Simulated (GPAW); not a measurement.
# GaSb3 (Fm-3m) in GPAW: notebook

The runs below take GaSb3 through band structure, equation of state, with LDA.

Program: GPAW 26.7.0. These are calculated values, not measurements. Logs are shortened: lines on timing, memory, paths and dates and some standing lists are left out, and cuts for length are marked. The log counts tension as positive stress, the text compression.

## 1. Starting point

It takes space group Fm-3m (No. 225, cubic). Conventional cell: a = 7.461 Å, b = 7.461 Å, c = 7.461 Å, α = 90.00°, β = 90.00°, γ = 90.00°. Around Sb (site symmetry m-3m) lie 8 Sb at 3.23 Å. Sb (site symmetry -43m) has 4 Sb at 3.23 Å and 4 Ga at 3.23 Å as nearest neighbours. Ga (site symmetry m-3m) has 8 Sb at 3.23 Å as nearest neighbours.

The cell comes from a database or a generator and needn't be the stable form of this composition.

## 2. Band structure, LDA

Input file run.py:

```python
from ase import Atoms
from ase.dft.bandgap import bandgap
from ase.io import write
from ase.units import GPa
from gpaw import GPAW, PW

atoms = Atoms(['Sb', 'Sb', 'Sb', 'Ga'],
              cell=[[0.0, 3.730595, 3.730595],
                    [3.730595, 0.0, 3.730595],
                    [3.730595, 3.730595, 0.0]],
              scaled_positions=[[0.5, 0.5, 0.5],
                                [0.75, 0.75, 0.75],
                                [0.25, 0.25, 0.25],
                                [0.0, 0.0, 0.0]],
              pbc=True)

calc = GPAW(mode=PW(600),
            xc='LDA',
            kpts={'size': (6, 6, 6), 'gamma': True},
            occupations={'name': 'fermi-dirac', 'width': 0.05},
            nbands=38,
            convergence={'density': 1e-05, 'energy': 1e-05},
            maxiter=150,
            txt='gpaw.txt')
atoms.calc = calc
energy = atoms.get_potential_energy()
forces = atoms.get_forces()
stress = atoms.get_stress()
calc.write('gs.gpw')
write('result.traj', atoms)
print(f'Energy: {energy:.6f} eV')
print('Forces (eV/A):')
print(forces.round(4))
print('Stress (GPa):', (stress / GPa).round(3))
print('Fermi level:', round(calc.get_fermi_level(), 4), 'eV')
print(f'Gap: {bandgap(calc)[0]:.4f} eV, direct: {bandgap(calc, direct=True)[0]:.4f} eV')

path = atoms.cell.bandpath('GXWKGLUWLK,UX', npoints=60, eps=1e-4)
bs_calc = calc.fixed_density(kpts=path, symmetry='off', nbands=59,
                             convergence={'bands': 'CBM+6.0', 'eigenstates': 1e-6}, txt='bands.txt')
bs = bs_calc.band_structure()
bs.write('bs.json')
print(f'Gap on the path: {bandgap(bs_calc)[0]:.4f} eV')
```

Potentials or basis: the program's PAW data sets (release 1.2.1) made for this functional, pw.

Run with:

```console
OMP_NUM_THREADS=1 python run.py
```

gpaw.txt:

```text
__  _  _
 | _ |_)|_||  |
 |__||  | ||/\| - 26.7.0

Input parameters:
  mode=PW(ecut=600.0),
  convergence={'density': 1e-05, 'energy': 1e-05},
  kpts=MonkhorstPack(size=(6, 6, 6), gamma=True),
  maxiter=150,
  nbands=38,
  occupations=Occupations(name='fermi-dirac', width=0.05),
  xc=XC(name='LDA')

Diagonalizing LCAO Hamiltonian
Converting LCAO to pw mode

                         Sb

                   Sb

             Sb

       Ga

Atoms  # Å, Bohr magnetons
|   | symbol |        x |        y |        z |    initial magnetic moments |
|---|--------|----------|----------|----------|-----------------------------|
| 0 |     Sb | 3.730595 | 3.730595 | 3.730595 | ( 0.0000,  0.0000,  0.0000) |
| 1 |     Sb | 5.595892 | 5.595892 | 5.595892 | ( 0.0000,  0.0000,  0.0000) |
| 2 |     Sb | 1.865298 | 1.865298 | 1.865298 | ( 0.0000,  0.0000,  0.0000) |
| 3 |     Ga | 0.000000 | 0.000000 | 0.000000 | ( 0.0000,  0.0000,  0.0000) |

Unit cell  # Å
| periodic |        x |        y |        z |  lengths |    angles |
|----------|----------|----------|----------|----------|-----------|
|      yes | 0.000000 | 3.730595 | 3.730595 | 5.275858 | 60.000000 |
|      yes | 3.730595 | 0.000000 | 3.730595 | 5.275858 | 60.000000 |
|      yes | 3.730595 | 3.730595 | 0.000000 | 5.275858 | 60.000000 |

Number of symmetries: 48
Symmetry operations  # r_c * U_cc + t_c -> r_c
|    | kind |            matrix            |
|----|------|------------------------------|
|  0 |  σ   |  1, 0, 0,  1, 0,-1,  1,-1, 0 |
|  1 |  C2  |  1, 0, 0,  1,-1, 0,  1, 0,-1 |
|  2 |  E   |  1, 0, 0,  0, 1, 0,  0, 0, 1 |
|  3 |  σ   |  1, 0, 0,  0, 0, 1,  0, 1, 0 |
|  4 |  C4  |  1, 0,-1,  1, 0, 0,  1,-1, 0 |
|  5 |  S6  |  1, 0,-1,  1,-1, 0,  1, 0, 0 |
|  6 |  σ   |  1, 0,-1,  0, 1,-1,  0, 0,-1 |
|  7 |  C3  |  1, 0,-1,  0, 0,-1,  0, 1,-1 |
|  8 |  S6  |  1,-1, 0,  1, 0, 0,  1, 0,-1 |
|  9 |  C4  |  1,-1, 0,  1, 0,-1,  1, 0, 0 |
| 10 |  C3  |  1,-1, 0,  0,-1, 1,  0,-1, 0 |
| 11 |  σ   |  1,-1, 0,  0,-1, 0,  0,-1, 1 |
| 12 |  σ   |  0, 1, 0,  1, 0, 0,  0, 0, 1 |
| 13 |  C4  |  0, 1, 0,  0, 1,-1, -1, 1, 0 |
| 14 |  C3  |  0, 1, 0,  0, 0, 1,  1, 0, 0 |
| 15 |  S6  |  0, 1, 0, -1, 1, 0,  0, 1,-1 |
| 16 |  C2  |  0, 1,-1,  1, 0,-1,  0, 0,-1 |
| 17 |  σ   |  0, 1,-1,  0, 1, 0, -1, 1, 0 |
| 18 |  S4  |  0, 1,-1,  0, 0,-1,  1, 0,-1 |
| 19 |  C4  |  0, 1,-1, -1, 1, 0,  0, 1, 0 |
| 20 |  C3  |  0, 0, 1,  1, 0, 0,  0, 1, 0 |
| 21 |  σ   |  0, 0, 1,  0, 1, 0,  1, 0, 0 |
| 22 |  S6  |  0, 0, 1,  0,-1, 1, -1, 0, 1 |
| 23 |  C4  |  0, 0, 1, -1, 0, 1,  0,-1, 1 |
| 24 |  S4  |  0, 0,-1,  1, 0,-1,  0, 1,-1 |
| 25 |  C3  |  0, 0,-1,  0, 1,-1,  1, 0,-1 |
| 26 |  C2  |  0, 0,-1,  0,-1, 0, -1, 0, 0 |
| 27 |  S6  |  0, 0,-1, -1, 0, 0,  0,-1, 0 |
| 28 |  S4  |  0,-1, 1,  1,-1, 0,  0,-1, 0 |
| 29 |  C4  |  0,-1, 1,  0, 0, 1, -1, 0, 1 |
| 30 |  C2  |  0,-1, 1,  0,-1, 0,  1,-1, 0 |
| 31 |  σ   |  0,-1, 1, -1, 0, 1,  0, 0, 1 |
| 32 |  C3  |  0,-1, 0,  1,-1, 0,  0,-1, 1 |
| 33 |  S6  |  0,-1, 0,  0, 0,-1, -1, 0, 0 |
| 34 |  S4  |  0,-1, 0,  0,-1, 1,  1,-1, 0 |
| 35 |  C2  |  0,-1, 0, -1, 0, 0,  0, 0,-1 |
| 36 |  C2  | -1, 1, 0,  0, 1, 0,  0, 1,-1 |
| 37 |  S6  | -1, 1, 0,  0, 1,-1,  0, 1, 0 |
| 38 |  S4  | -1, 1, 0, -1, 0, 1, -1, 0, 0 |
| 39 |  C3  | -1, 1, 0, -1, 0, 0, -1, 0, 1 |
| 40 |  S6  | -1, 0, 1,  0, 0, 1,  0,-1, 1 |
| 41 |  C2  | -1, 0, 1,  0,-1, 1,  0, 0, 1 |
| 42 |  C3  | -1, 0, 1, -1, 1, 0, -1, 0, 0 |
| 43 |  S4  | -1, 0, 1, -1, 0, 0, -1, 1, 0 |
| 44 |  C2  | -1, 0, 0,  0, 0,-1,  0,-1, 0 |
| 45 |  i   | -1, 0, 0,  0,-1, 0,  0, 0,-1 |
| 46 |  σ   | -1, 0, 0, -1, 1, 0, -1, 0, 1 |
| 47 |  C2  | -1, 0, 0, -1, 0, 1, -1, 1, 0 |

BZ-sampling:
  Number of BZ points: 216
  Number of IBZ points: 16

  Monkhorst-Pack size: [6, 6, 6]
  Monkhorst-Pack shift: [0.08333333333333333, 0.08333333333333333, 0.08333333333333333]

K-points  # in reciprocal-cell coordinates
|     |                                coordinates |     weight |
|-----|--------------------------------------------|------------|
|   0 | (  0.00000000,   0.00000000,   0.00000000) | 0.00462963 |
|   1 | (  0.16666667,   0.16666667,   0.00000000) | 0.02777778 |
|   2 | (  0.16666667,   0.16666667,   0.16666667) | 0.03703704 |
|   3 | (  0.33333333,   0.16666667,   0.16666667) | 0.05555556 |
|   4 | (  0.33333333,   0.33333333,  -0.33333333) | 0.05555556 |
|   5 | (  0.33333333,   0.33333333,   0.00000000) | 0.02777778 |
|   6 | (  0.33333333,   0.33333333,   0.16666667) | 0.11111111 |
|   7 | (  0.33333333,   0.33333333,   0.33333333) | 0.03703704 |
|   8 | (  0.50000000,   0.33333333,  -0.33333333) | 0.11111111 |
|   9 | (  0.50000000,   0.33333333,  -0.16666667) | 0.05555556 |
| ... |                                            |            |
|  15 | (  0.50000000,   0.50000000,   0.50000000) | 0.01851852 |

Plane wave coefficients: 3490
Cutoff: 600.0 eV

Spin-components: 1 (collinear spins)
Bands:           38
Projectors:      23
Spin-degeneracy: 2
Datatype:        complex128

Parallelization:
  kpt:    1
  domain: 1
  band:   1

Density:
  Valence electrons: 48.0
  Components: 1
  Grid points: [30 30 30]
  Charge: 0.0  # |e|

Potential:
  Grid points: [30 30 30]

species:
  Sb:
    name:    Antimony
    Z:       51.0
    valence: 15
    core:    36
    charge:  0.0  # [|e|]
    compensation charges:
      type: gauss
      rc: 0.36  # [Å]
      lmax: 2
    cutoffs:
      filter: 2.23  # [Å]
      core: 2.23  # [Å]
    projectors
    | kind |    occ | energy [eV] | rcut [Å] |
    |------|--------|-------------|----------|
    |   5s |  2.000 |     -13.069 |    1.154 |
    |   5p |  3.000 |      -4.994 |    1.233 |
    |   4d | 10.000 |     -33.564 |    1.196 |
    |    s |        |      14.142 |    1.154 |
    |    p |        |      22.217 |    1.233 |
    |    d |        |      -6.353 |    1.196 |

    Using partial waves for Sb as LCAO basis

  Ga:
    name:    Gallium
    Z:       31.0
    valence: 3
    core:    28
    charge:  0.0  # [|e|]
    compensation charges:
      type: gauss
      rc: 0.37  # [Å]
      lmax: 2
    cutoffs:
      filter: 2.06  # [Å]
      core: 4.17  # [Å]
    projectors
    | kind |    occ | energy [eV] | rcut [Å] |
    |------|--------|-------------|----------|
    |   4s |  2.000 |      -9.167 |    1.164 |
    |   4p |  1.000 |      -2.734 |    1.164 |
    |    s |        |      18.045 |    1.164 |
    |    p |        |      24.478 |    1.164 |
    |    d |        |       0.000 |    1.164 |

    Using partial waves for Ga as LCAO basis

Reference energy: -581205.365021  # eV

eigensolver:
  PPCG
  Converge bands: occupied
  niter=2

density mixing:
  MSR1-Mixer
  Pratt-step length: 0.05
  Maximum mixing coefficient: 0.75
  Old densities: 10
  SVD Regularization: 0.005
  Good broyden scale: 1.0
  Trust region scale: 1.0
  Backstep threshold: 4.0
  History deletion threshold: 6.0
  Fourier metric: weight=20.0, sigma=0.015

occupation numbers:
  Fermi-Dirac:
    width: 0.0500  # eV

poisson solver:
  ecut: 4800.0  # eV

xc functional:
  name: None

convergence criteria:
- Maximum integral of absolute [dens]ity change: 1e-05 electrons / valence electron
- Maximum [total energy] change in last 3 cyles: 1e-05 eV / valence electron
- Maximum integral of absolute [eigenst]ate change: 4e-08 eV^2 / valence electron
maximum number of iterations: 150

SCF iterations
|iter     | |      energy | eigst |  dens |
|---------|-|-------------|-------|-------|
|iter:   1| |  -17.898258 | +0.64 |       |
|iter:   2| |  -18.002630 | -1.33 | -1.75 |
|iter:   3| |  -17.979783 | -2.39 | -1.76 |
|iter:   4| |  -17.969177 | -3.31 | -2.21 |
|iter:   5| |  -17.965909 | -4.39 | -2.36 |
|iter:   6| |  -17.965421 | -4.97 | -2.76 |
|iter:   7| |  -17.965390 | -6.04 | -3.53 |
|iter:   8| |  -17.965399c| -6.82 | -3.97 |
|iter:   9| |  -17.965399c| -8.13c| -4.66 |
|iter:  10| |  -17.965399c| -8.46c| -5.38c|

Converged in 10 steps
Energy contributions relative to reference atoms: (reference = -581205.365021)

Energy contributions:
  Kinetic:          -5.793697
  Coulomb:           4.015976
  Zero:              0.547474
  External:          0.000000
  Xc:              -16.717960
  Entropy:          -0.034385
  Spinorbit:         0.000000
  ----------------------------
  Free energy:     -17.982591
  Extrapolated:    -17.965399

dipole moment: (-19.405291, -19.405291, -19.405291)  # |e|*Ang

Fermi level: 7.069
Eigenvalues  # (at kpt = [0.000, 0.000, 0.000])
| band index |      eig [eV] | occ [0-2] |
|------------|---------------|-----------|
|          0 |       -22.254 |     2.000 |
|        ... |               |           |
|         20 |         4.432 |     2.000 |
|         21 |         4.432 |     2.000 |
|         22 |         4.592 |     2.000 |
|         23 |         4.592 |     2.000 |
|         24 |         4.592 |     2.000 |
|         25 |         6.277 |     2.000 |
|         26 |         6.277 |     2.000 |
|         27 |         6.277 |     2.000 |
|         28 |        10.562 |     0.000 |
|         29 |        10.562 |     0.000 |
|         30 |        13.554 |     0.000 |
|         31 |        13.554 |     0.000 |
|         32 |        13.554 |     0.000 |
|         33 |        19.020 |     0.000 |
|         34 |        19.021 |     0.000 |
|         35 |        19.029 |     0.000 |
|        ... |               |           |
|         37 |        20.647 |     0.000 |

No gap
No difference between direct/indirect transitions

Forces  # eV/Ang
|        x |        y |        z |
|----------|----------|----------|
|  0.00000 | -0.00000 |  0.00000 |  # Sb   0
| -0.00000 | -0.00000 | -0.00000 |  # Sb   1
| -0.00000 |  0.00000 | -0.00000 |  # Sb   2
|  0.00000 |  0.00000 |  0.00000 |  # Ga   3

Stress tensor  # eV/Ang^3
|         x |        y |         z |
|-----------|----------|-----------|
|  0.029911 | 0.000000 | -0.000000 |
|  0.000000 | 0.029911 |  0.000000 |
| -0.000000 | 0.000000 |  0.029911 |

# Writing to gs.gpw (mode='')
```

Wall time 5.5 min (1 thread of AMD EPYC 7R43 (Zen 3), shared host); peak memory 0.5 GiB.

Results:

| Quantity | Value |
| --- | --- |
| Free energy | -17.9826 eV |
| Pressure | -4.8 GPa |
| Band gap along the path | none (metal or under the smearing width) |

Levels at the corners of the path, in eV from the Fermi level:
```tsv
point	band 22	band 23	band 24	band 25	band 26	band 27
Γ	-2.64	-2.48	-2.48	-2.48	-0.79	-0.79
X	0.43	0.75	0.93	0.93	1.75	1.75
W	-2.64	-2.53	1.30	1.40	2.02	2.02
K	-1.55	-1.08	0.01	0.84	1.32	2.65
Γ	-2.64	-2.48	-2.48	-2.48	-0.79	-0.79
L	-2.67	-2.67	-0.56	-0.20	1.94	1.94
U	-1.55	-1.08	0.01	0.84	1.32	2.65
W	-2.64	-2.53	1.30	1.40	2.02	2.02
L	-2.67	-2.67	-0.56	-0.20	1.94	1.94
K	-1.55	-1.08	0.01	0.84	1.32	2.65
U	-1.55	-1.08	0.01	0.84	1.32	2.65
X	0.43	0.75	0.93	0.93	1.75	1.75
```

Caveat: spin-orbit coupling is left out, which moves the levels of the heavy elements.

## 3. Equation of state, LDA

Input file run.py:

```python
from ase import Atoms
from ase.eos import EquationOfState
from ase.io import Trajectory
from ase.units import GPa
from gpaw import GPAW, PW

atoms = Atoms(['Sb', 'Sb', 'Sb', 'Ga'],
              cell=[[0.0, 3.730595, 3.730595],
                    [3.730595, 0.0, 3.730595],
                    [3.730595, 3.730595, 0.0]],
              scaled_positions=[[0.5, 0.5, 0.5],
                                [0.75, 0.75, 0.75],
                                [0.25, 0.25, 0.25],
                                [0.0, 0.0, 0.0]],
              pbc=True)

traj = Trajectory('eos.traj', 'w')
volumes, energies = [], []
for x in [0.94, 0.96, 0.98, 1.0, 1.02, 1.04, 1.06]:
    a = atoms.copy()
    a.set_cell(atoms.cell * x**(1 / 3), scale_atoms=True)
    calc = GPAW(mode=PW(600),
                xc='LDA',
                kpts={'size': (6, 6, 6), 'gamma': True},
                occupations={'name': 'fermi-dirac', 'width': 0.05},
                nbands=38,
                convergence={'density': 1e-05, 'energy': 1e-05},
                maxiter=150,
                txt=f'eos-{x:.2f}.txt')
    a.calc = calc
    energies.append(a.get_potential_energy(force_consistent=True))
    volumes.append(a.get_volume())
    p = -a.get_stress()[:3].mean() / GPa
    calc.write(f'eos-{x:.2f}.gpw')
    traj.write(a)
    print(f'{x:.2f} {volumes[-1]:10.4f} A^3 {energies[-1]:14.6f} eV {p:9.3f} GPa', flush=True)

v0, e0, B = EquationOfState(volumes, energies, eos='birchmurnaghan').fit()
print(f'V0 = {v0:.4f} A^3, E0 = {e0:.6f} eV, B0 = {B / GPa:.2f} GPa')
```

Potentials or basis: the program's PAW data sets (release 1.2.1) made for this functional, pw.

Run with:

```console
OMP_NUM_THREADS=1 python run.py
```

Run time: 6.3 min. Hardware: 1 thread of AMD EPYC 7R43 (Zen 3), shared host; peak memory 0.44 GiB.

It converged, with:

```yaml
Equilibrium_volume: "23.53 Å³/atom (rough: see the caveat)"
Bulk_modulus: 57 GPa (rough)
```

Energy against volume, from the lowest point:
```csv
volume (Å³/atom),energy (meV/atom)
24.402,0.00
24.922,8.04
25.441,19.27
25.960,33.37
26.479,50.08
26.998,69.18
27.518,90.43
```

Caveat: the minimum lies near or beyond the end of the volumes run.
